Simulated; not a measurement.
**Ionisation of Os: one atom, several choices of exchange strength α**

Aim: the ionisation energy of Os ([Xe] 4f14 5d6 6s2) to Os⁺ ([Xe] 4f14 5d6 6s1) for each choice of exchange strength α, and which comes nearest the tabulated value.

The numbers are computed with a radial shooting solver on a logarithmic mesh, Libxc functionals (Dirac Kohn-Sham, spin-unpolarised, spherical densities, finite nucleus; open shells are shared between the two j in proportion to 2j + 1), except any that are marked as measured or tabulated.

## Step 1: The system

| Quantity | Value |
| --- | --- |
| element | osmium (Z = 76) |
| charge | 0 |
| electrons | 76 |
| configuration | [Xe] 4f14 5d6 6s2 |
| ion | Os⁺, [Xe] 4f14 5d6 6s1 |
| choices | α = 0.633; α = 0.667; α = 0.702; α = 0.909; α = 0.944; α = 0.987; α = 1.026 |

The outer shells:

Os
```
[Xe] core
4f [↑↓][↑↓][↑↓][↑↓][↑↓][↑↓][↑↓]
5d [↑↓][↑ ][↑ ][↑ ][↑ ]
6s [↑↓]
```

Os⁺
```
[Xe] core
4f [↑↓][↑↓][↑↓][↑↓][↑↓][↑↓][↑↓]
5d [↑↓][↑ ][↑ ][↑ ][↑ ]
6s [↑ ]
```

## Step 2: α = 0.633: Os

The run's settings:

```text
Z 76
configuration [Xe] 4f14 5d6 6s2
relativity Dirac
functional xalpha 0.633
spin unpolarised
j_filling average
nucleus finite rms 5.4126 fm
c 137.035999084
```

## Step 3: α = 0.633: Os⁺

Changes since step 2:

```diff
@@ -1,3 +1,3 @@
 Z 76
-configuration [Xe] 4f14 5d6 6s2
+configuration [Xe] 4f14 5d6 6s1
 relativity Dirac
```

## Step 4: α = 0.667: Os

The run's settings:

```text
Z 76
configuration [Xe] 4f14 5d6 6s2
relativity Dirac
functional xalpha 0.667
spin unpolarised
j_filling average
nucleus finite rms 5.4126 fm
c 137.035999084
```

## Step 5: α = 0.667: Os⁺

Changes since step 4:

```diff
@@ -1,3 +1,3 @@
 Z 76
-configuration [Xe] 4f14 5d6 6s2
+configuration [Xe] 4f14 5d6 6s1
 relativity Dirac
```

## Step 6: α = 0.702: Os

The run's settings:

```text
Z 76
configuration [Xe] 4f14 5d6 6s2
relativity Dirac
functional xalpha 0.702
spin unpolarised
j_filling average
nucleus finite rms 5.4126 fm
c 137.035999084
```

## Step 7: α = 0.702: Os⁺

Changes since step 6:

```diff
@@ -1,3 +1,3 @@
 Z 76
-configuration [Xe] 4f14 5d6 6s2
+configuration [Xe] 4f14 5d6 6s1
 relativity Dirac
```

## Step 8: α = 0.909: Os

The run's settings:

```text
Z 76
configuration [Xe] 4f14 5d6 6s2
relativity Dirac
functional xalpha 0.909
spin unpolarised
j_filling average
nucleus finite rms 5.4126 fm
c 137.035999084
```

## Step 9: α = 0.909: Os⁺

Changes since step 8:

```diff
@@ -1,3 +1,3 @@
 Z 76
-configuration [Xe] 4f14 5d6 6s2
+configuration [Xe] 4f14 5d6 6s1
 relativity Dirac
```

## Step 10: α = 0.944: Os

The run's settings:

```text
Z 76
configuration [Xe] 4f14 5d6 6s2
relativity Dirac
functional xalpha 0.944
spin unpolarised
j_filling average
nucleus finite rms 5.4126 fm
c 137.035999084
```

## Step 11: α = 0.944: Os⁺

Changes since step 10:

```diff
@@ -1,3 +1,3 @@
 Z 76
-configuration [Xe] 4f14 5d6 6s2
+configuration [Xe] 4f14 5d6 6s1
 relativity Dirac
```

## Step 12: α = 0.987: Os

The run's settings:

```text
Z 76
configuration [Xe] 4f14 5d6 6s2
relativity Dirac
functional xalpha 0.987
spin unpolarised
j_filling average
nucleus finite rms 5.4126 fm
c 137.035999084
```

## Step 13: α = 0.987: Os⁺

Changes since step 12:

```diff
@@ -1,3 +1,3 @@
 Z 76
-configuration [Xe] 4f14 5d6 6s2
+configuration [Xe] 4f14 5d6 6s1
 relativity Dirac
```

## Step 14: α = 1.026: Os

The run's settings:

```text
Z 76
configuration [Xe] 4f14 5d6 6s2
relativity Dirac
functional xalpha 1.026
spin unpolarised
j_filling average
nucleus finite rms 5.4126 fm
c 137.035999084
```

## Step 15: α = 1.026: Os⁺

Changes since step 14:

```diff
@@ -1,3 +1,3 @@
 Z 76
-configuration [Xe] 4f14 5d6 6s2
+configuration [Xe] 4f14 5d6 6s1
 relativity Dirac
```

What does the calculation give? Wanted: for each run, exchange strength α; E(Os); Δ-SCF; −ε(HOMO); <r> HOMO; error.

As calculated:

```
exchange strength α  E(Os) (hartree)  Δ-SCF (eV)  −ε(HOMO) (eV)  <r> HOMO (bohr)  error (eV)
          α = 0.633      -17244.5707       8.559          4.501            1.892       +0.12
          α = 0.667      -17261.0291       8.798          4.868            1.873       +0.36
          α = 0.702      -17277.9892       9.048          5.255            1.855       +0.61
          α = 0.909      -17378.6600      10.597          7.016            2.856       +2.16
          α = 0.944      -17395.7431      10.870          7.270            2.834       +2.43
          α = 0.987      -17416.7553      11.210          7.588            2.808       +2.77
          α = 1.026      -17435.8361      11.523          7.881            2.784       +3.08
```

The NIST Atomic Spectra Database lists 8.438 eV (measured). Nearest is α = 0.633 (+0.12 eV off), farthest α = 1.026 (+3.08 eV). The ionisation energies span 2.96 eV, the total energies of Os 5205 eV: most of the change in the total cancels in the difference. α = 2/3 is LDA exchange; there is no correlation term. The central value is not crossed in this range. Spin polarisation and multiplet splitting are left out, so open shells lie too high by an amount that depends on their filling. Sharing an open shell by 2j + 1 raises it above the true ground level by a part of the spin-orbit splitting, which enters the differences from NIST. The highest level changes shell from one choice to another, so −ε(HOMO) and Δ-SCF need not concern the same electron.

**Sources of the measured values.**

NIST Atomic Spectra Database reports: ionisation energy of Os 8.43823 eV.

Time and hardware: 14 timed runs behind this needed 0.2 to 0.22 s of wall time each (median 0.21 s), on one thread (processor not recorded).
